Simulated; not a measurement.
# S: energies, forces and stress near the listed structure, part 2 of 2

How do energy, forces, pressure and gap of S change under moves of single atoms, random distortions, further strains and shifts, swapped elements, distortions that keep the symmetry? Each case is one self-consistent run.

DFT PBEsol, scalar-relativistic, plane waves, PAW. Earlier steps stand in the parts before.

**7. A distortion that keeps the symmetry**

Against the listed cell: strain xx, yy, zz, yz, xz, xy = -2.6, -2.6, -5.6, +0.0, +0.0, +0.0 %; atoms moved by 0.10 Å root mean square, at most 0.10 Å.

Contents of input.yaml:

```yaml
crystal:
  lattice:
    - [5.531957466, 0.0, 0.0]
    - [0.0, 5.531957466, 0.0]
    - [0.0, 0.0, 2.7852335037]
  atoms:
    - { symbol: S, position: [0.8958447101, 0.8958447101, 0.5] }
    - { symbol: S, position: [0.1041552899, 0.1041552899, 0.5] }
    - { symbol: S, position: [0.3958447101, 0.6041552899, 0.0] }
    - { symbol: S, position: [0.6041552899, 0.3958447101, 0.0] }
basis:
  ecutwfc: 420
kpoints:
  mp_grid: { grid: [8, 8, 14] }
hamiltonian:
  xc: pbesol
scf:
  occupations: { method: gaussian, width: 0.1 }
output:
  forces: true
  stress: true
  eigenvalues: true
  populations: true
```

Command:

```console
$ dft run input.yaml --threads 1 --pin off --max-ram 1331MiB --backend cpu --events-out ev --progress --plain --runs-dir out
```

Standard output, cut to the lines that bear on the results:

```text
Warning: RAYON_NUM_THREADS=1 ignored (pool sized by the plan → 1); use --threads N
[...]
Pseudopotentials: kind: paw
Pseudopotential: S, paw, valence charge 6, recommended cutoff 420 eV (normal), S.paw
Functional definition: PBEsol
[...]
Crystal: 4 atoms, lattice volume = 85.235 Å³
Basis set: ecut = 420 eV, 1661 PW (Γ), exchange–correlation on 80×80×40 points (8 copies of the dense FFT grid, shifted against one another)
Bands: 16, of which v1, the nominal top of the filled ones, is band 12 counted from 1 (11 counted from 0)
Symmetry: 16 space group operations
Space group: P42/mnm (ITA 136), of the structure as read, at distance tolerance 4.4e-5 Å
k-points: 120 of 896
[...]
SCF iter   1: F=—  HF=-3535.068446 eV  |F-HF|=—  |Δ(HF+E_count)|=         —  Δρ=1.29e-2  dr2=1.16e-1  ethr=1.77e-3  ⟨swp⟩=5.8  Hψ=11685  notcnv=0
[...]
E sigma→0 (E₀):  -3535.009939 eV
Entropy (-TS):   -0.007642 eV (-1.911 meV/atom)
Fermi energy:    5.728076 eV
[...]
--- Forces (eV/Å), atoms counted from 1 ---
  atom   1  S    -11.19186161   -11.19186161    -0.00000000
  atom   2  S     11.19186161    11.19186161     0.00000000
  atom   3  S    -11.19186161    11.19186161     0.00000000
  atom   4  S     11.19186161   -11.19186161    -0.00000000
[...]
--- Stress (GPa, compression-positive) ---
       47.286423      -0.000000      -0.000000
       -0.000000      47.286423      -0.000000
       -0.000000      -0.000000       3.788766
  P = ⅓ Tr σ = 32.7872 GPa (327.872 kbar)
--- Band table (eV; the first three rows and the last of 120) ---
  k-point 0: bands = ["-13.6658", "-13.2605", "-5.3421", "-5.3421", "-1.1202", "-0.4985", "-0.4985", "0.0428", "2.8835", "3.3698", "3.7203", "6.6900", "9.4032", "9.4032", "10.0465", "11.3246"]
[...]
--- Löwdin populations: 4 sites ---
  site symbol       q [e]
     0      S      5.8584
     1      S      5.8584
     2      S      5.8584
     3      S      5.8584
  spilling = 0.023606 (of n_electrons = 24.000000)
```

Wall time 5.4 s (1 thread of an x86-64 CPU, shared host); peak memory 0.42 GiB.

Per atom:

```tsv
atom	Löwdin electrons
S1	5.86
S2	5.86
S3	5.86
S4	5.86
```

The Löwdin counts miss 0.57 of the 24 electrons, which the atomic orbitals do not span, so they are no charges.

**8. A change within a subgroup**

The change: strain xx, yy, zz, yz, xz, xy = +5.7, +5.7, -0.3, +0.0, +0.0, +0.0 %; atoms moved by 0.10 Å root mean square, at most 0.10 Å.

Contents of input.yaml:

```yaml
crystal:
  lattice:
    - [6.0007375869, 0.0, 0.0]
    - [0.0, 6.0007375869, 0.0]
    - [0.0, 0.0, 2.9402652986]
  atoms:
    - { symbol: S, position: [0.873290204, 0.8689644224, 0.5] }
    - { symbol: S, position: [0.126709796, 0.1310355776, 0.5] }
    - { symbol: S, position: [0.3689644224, 0.626709796, 0.0] }
    - { symbol: S, position: [0.6310355776, 0.373290204, 0.0] }
basis:
  ecutwfc: 420
kpoints:
  mp_grid: { grid: [6, 6, 12] }
hamiltonian:
  xc: pbesol
scf:
  occupations: { method: gaussian, width: 0.1 }
output:
  forces: true
  stress: true
  eigenvalues: true
```

Command:

```console
$ dft run input.yaml --threads 1 --pin off --max-ram 1331MiB --backend cpu --events-out ev --progress --plain --runs-dir out
```

Standard output, cut to the lines that bear on the results:

```text
Warning: RAYON_NUM_THREADS=1 ignored (pool sized by the plan → 1); use --threads N
[...]
[... 3 set-up lines as earlier in the session ...]
[...]
Crystal: 4 atoms, lattice volume = 105.876 Å³
Basis set: ecut = 420 eV, 2013 PW (Γ), exchange–correlation on 90×90×40 points (8 copies of the dense FFT grid, shifted against one another)
Bands: 16, of which v1, the nominal top of the filled ones, is band 12 counted from 1 (11 counted from 0)
Symmetry: 8 space group operations
Space group: P42/m (ITA 84), of the structure as read, at distance tolerance 4.7e-5 Å
k-points: 77 of 432
[...]
SCF iter   1: F=—  HF=-3537.011123 eV  |F-HF|=—  |Δ(HF+E_count)|=         —  Δρ=1.32e-2  dr2=1.53e-1  ethr=1.77e-3  ⟨swp⟩=6.1  Hψ=6725  notcnv=0
[...]
SCF iter   7: F=-3536.962297 eV  HF=-3536.962297 eV  |F-HF|=3.31e-8  |Δ(HF+E_count)|=   9.42e-7  Δρ=4.06e-6  dr2=1.80e-8  ethr=4.17e-10  ⟨swp⟩=3.6  Hψ=5348  notcnv=0
[...]
SCF converged after 7 iterations
Free energy (F): -3536.962297 eV
[...]
E sigma→0 (E₀):  -3536.951399 eV
Entropy (-TS):   -0.021796 eV (-5.449 meV/atom)
Fermi energy:    2.701402 eV
[...]
--- Forces (eV/Å), atoms counted from 1 ---
  atom   1  S      1.98189679     2.04965205     0.00000000
  atom   2  S     -1.98189679    -2.04965205     0.00000000
  atom   3  S      2.04965205    -1.98189679     0.00000000
  atom   4  S     -2.04965205     1.98189679     0.00000000
[...]
--- Stress (GPa, compression-positive) ---
      -11.486060       0.000000       0.000000
       -0.000000     -11.486060       0.000000
        0.000000       0.000000     -11.907753
  P = ⅓ Tr σ = -11.6266 GPa (-116.266 kbar)
--- Band table (eV; the first three rows and the last of 77) ---
  k-point 0: bands = ["-11.9743", "-11.3305", "-8.3680", "-8.3680", "-1.8466", "-1.5770", "-0.5133", "-0.5133", "0.4373", "3.0085", "3.1854", "3.4757", "5.2169", "5.2169", "5.4400", "5.4400"]
[...]
```

Wall time 3.5 s (1 thread of an x86-64 CPU, shared host); peak memory 0.42 GiB.

**9. A single atom displaced**

Against the listed cell: atom 1 (S) moved by 0.04 Å.

Contents of input.yaml:

```yaml
crystal:
  lattice:
    - [5.67805379, 0.0, 0.0]
    - [0.0, 5.67805379, 0.0]
    - [0.0, 0.0, 2.94961558]
  atoms:
    - { symbol: S, position: [0.8897051631, 0.8810102824, 0.4919989574] }
    - { symbol: S, position: [0.11660862, 0.11660862, 0.5] }
    - { symbol: S, position: [0.38339138, 0.61660862, 0.0] }
    - { symbol: S, position: [0.61660862, 0.38339138, 0.0] }
basis:
  ecutwfc: 420
kpoints:
  mp_grid: { grid: [8, 8, 12] }
hamiltonian:
  xc: pbesol
scf:
  occupations: { method: gaussian, width: 0.1 }
output:
  forces: true
  stress: true
  eigenvalues: true
```

Command:

```console
$ dft run input.yaml --threads 1 --pin off --max-ram 1331MiB --backend cpu --events-out ev --progress --plain --runs-dir out
```

Standard output, cut to the lines that bear on the results:

```text
Warning: RAYON_NUM_THREADS=1 ignored (pool sized by the plan → 1); use --threads N
[...]
[... 3 set-up lines as earlier in the session ...]
[...]
Crystal: 4 atoms, lattice volume = 95.096 Å³
Basis set: ecut = 420 eV, 1877 PW (Γ), exchange–correlation on 80×80×40 points (8 copies of the dense FFT grid, shifted against one another)
Bands: 16, of which v1, the nominal top of the filled ones, is band 12 counted from 1 (11 counted from 0)
[... 1 set-up line as earlier in the session ...]
Space group: P1 (ITA 1), of the structure as read, at distance tolerance 4.6e-5 Å
k-points: 388 of 768 (time reversal used)
[...]
SCF iter   1: F=—  HF=-3538.354878 eV  |F-HF|=—  |Δ(HF+E_count)|=         —  Δρ=1.76e-2  dr2=2.49e-1  ethr=1.77e-3  ⟨swp⟩=5.5  Hψ=35485  notcnv=0
[...]
SCF iter   8: F=-3538.272944 eV  HF=-3538.272944 eV  |F-HF|=4.72e-9  |Δ(HF+E_count)|=   3.14e-7  Δρ=2.29e-6  dr2=5.12e-9  ethr=4.17e-10  ⟨swp⟩=5.9  Hψ=26590  notcnv=0
[...]
SCF converged after 8 iterations
Free energy (F): -3538.272944 eV
[...]
E sigma→0 (E₀):  -3538.262465 eV
Entropy (-TS):   -0.020959 eV (-5.240 meV/atom)
Fermi energy:    4.074226 eV
[...]
--- Forces (eV/Å), atoms counted from 1 ---
  atom   1  S     -0.90328442    -0.91717008     0.03813349
  atom   2  S      0.89683878     0.91956271    -0.04202197
  atom   3  S     -0.53771351     0.56103910     0.00198250
  atom   4  S      0.54415976    -0.56343180     0.00190649
[...]
--- Stress (GPa, compression-positive) ---
        1.675436       0.788005      -0.102656
        0.788005       1.865138      -0.105271
       -0.102656      -0.105271      -1.090494
  P = ⅓ Tr σ = 0.8167 GPa (8.167 kbar)
--- Band table (eV; the first three rows and the last of 388) ---
  k-point 0: bands = ["-12.6778", "-12.1140", "-6.6838", "-6.6574", "-1.4443", "-0.9076", "-0.4118", "-0.3114", "1.6377", "2.8419", "3.3430", "5.0011", "6.8321", "6.8464", "8.6856", "8.7806"]
[...]
```

Wall time 24 s (1 thread of an x86-64 CPU, shared host); peak memory 0.76 GiB.

**10. Summary of results**

This closing draws on all 2 parts.

```
step                                        case  energy (meV/atom)  pressure (GPa)  largest force (eV/Å)  gap on the mesh (eV)
   3  one element swapped, cell strained: S → Te                n/a            22.4                 17.98                  0.00
   4      random moves and strain, cell strained               +0.0            -2.2                  1.96                  0.00
   5                     a single atom displaced             -28.6*            -2.6                  1.93                  0.00
   6      random moves and strain, cell strained             -43.6*             0.7                  1.25                  0.00
   7        a distortion that keeps the symmetry            +768.9*            32.8                 15.83                  0.00
   8                  a change within a subgroup             +283.5           -11.6                  2.85                  0.00
   9                     a single atom displaced             -44.2*             0.8                  1.29                  0.00
```

Energies are counted from step 4, with the smearing taken to zero; a star marks another k mesh, which can shift energies by itself, so starred rows don't rank against the others. Other atoms or functionals have another zero of energy (n/a). A gap of 0.00 means none on the mesh at this level.

In words: Among the distorted cells of the listed formula and level the largest force, 15.83 eV/Å, comes in step 7, shared by 4 atoms. The distorted cells of the listed formula and level show no gap on the mesh. The runs treat Te without spin-orbit coupling. Spin polarisation is off in the runs that give these values; a magnetic solution could lie lower. Where forces pass 15 eV/Å atoms stand far too close, the PAW spheres overlap strongly and those numbers are rough.
